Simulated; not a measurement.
Write a Python script for the program, Python API that makes relaxations under a series of pressures of LuIO, space group P4/nmm. Use (first run): LDA, PAW, cutoff 470 eV, 6×6×2 k-points, Fermi-Dirac smearing of 0.02 eV.

```
CELL_PARAMETERS angstrom
3.85850 0.00000 0.00000
0.00000 3.85850 0.00000
0.00000 0.00000 9.18900
ATOMIC_POSITIONS crystal
Lu 0.00000 0.50000 0.38386
Lu 0.50000 0.00000 0.61614
I 0.50000 0.00000 0.17918
I 0.00000 0.50000 0.82082
O 0.00000 0.00000 0.50000
O 0.50000 0.50000 0.50000
```

`luio.py`
```python
"""Cell of LuIO under pressure."""

import logging
import sys

import dft as az
import numpy as np

logging.basicConfig(stream=sys.stdout, format="%(name)s: %(message)s")
log = logging.getLogger("luio")
log.setLevel(logging.INFO)

XC = "pw92"
ECUT = 470
KMESH = (6, 6, 2)
SIGMA = 0.02

def edges_and_angles(cell):
    cell = np.asarray(cell)
    a, b, c = np.linalg.norm(cell, axis=1)
    cosines = cell[1] @ cell[2] / (b * c), cell[0] @ cell[2] / (a * c), cell[0] @ cell[1] / (a * b)
    return (a, b, c, *np.degrees(np.arccos(cosines)))

crystal = (
    az.Lattice.from_parameters(3.8585, 3.8585, 9.189, alpha=90, beta=90, gamma=90)
    .space_group(129, hermann_mauguin="P4/nmm", origin_choice=1)
    .atom("Lu", (0.0, 0.5, 0.38386))
    .atom("I", (0.5, 0.0, 0.17918))
    .atom("O", (0.0, 0.0, 0.5))
)

setup = (
    crystal.calculation()
    .functional(XC)
    .pseudopotentials("paw")
    .basis(ECUT)
    .kpoints(mesh=KMESH)
    .occupations(az.OccupationsMethod.FERMI_DIRAC, width=SIGMA)
)

# H = F + PV, with 1 GPa A^3 = 1/160.21766 eV
rows = []
for pressure in [0, 2, 4, 6, 8]:
    out = setup.relax(cell=True, pressure=pressure, max_steps=30).run()
    cell = out.lattice.cell_ang
    n_atoms = len(out.lattice.sites)
    volume = abs(np.linalg.det(cell)) / n_atoms
    enthalpy = out.report["free_energy_ev"] / n_atoms + pressure * volume / 160.21766
    rows.append((pressure, volume, enthalpy, *edges_and_angles(cell)))
    log.info(f"{pressure} GPa done: {volume:.4f} A^3/atom")

log.info(" P (GPa)  V (A^3/atom)  H (eV/atom)     a       b       c")
for row in rows:
    log.info("{:8.1f} {:12.4f} {:14.5f} {:7.4f} {:7.4f} {:7.4f}".format(*row[:6]))
p, v = np.array([row[0] for row in rows], float), np.array([row[1] for row in rows])
print("mean bulk modulus between rows (GPa):", np.round(-np.diff(p) / np.diff(np.log(v)), 1))
```

```console
$ python luio.py
luio: 0 GPa done: 21.3529 A^3/atom
luio: 2 GPa done: 20.2929 A^3/atom
luio: 4 GPa done: 19.6194 A^3/atom
luio: 6 GPa done: 19.0614 A^3/atom
luio: 8 GPa done: 18.6092 A^3/atom
luio:  P (GPa)  V (A^3/atom)  H (eV/atom)     a       b       c
luio:      0.0      21.3529    -7469.93115  3.7810  3.7810  8.9617
luio:      2.0      20.2929    -7469.67194  3.7577  3.7577  8.6230
luio:      4.0      19.6194    -7469.42309  3.7380  3.7380  8.4249
luio:      6.0      19.0614    -7469.18185  3.7205  3.7205  8.2624
luio:      8.0      18.6092    -7468.94687  3.7055  3.7055  8.1319
mean bulk modulus between rows (GPa): [39.3 59.3 69.3 83.3]
```

Caveats:
- At a fixed pressure a relaxation lowers the enthalpy F + PV, while F alone can rise.
- The structure is layered, and without a dispersion term the spacing of the layers is poorly determined.
- The starting cell is as deposited in a crystallographic database; the results hold for this polymorph, which needn't be the stable one.
- Symmetry holds the cell in this phase, whether or not it is the stable one at each pressure.
- Hardware and time: 8.6 min on 1 thread of Arm Neoverse V1, on a shared host, peak memory 0.57 GiB.
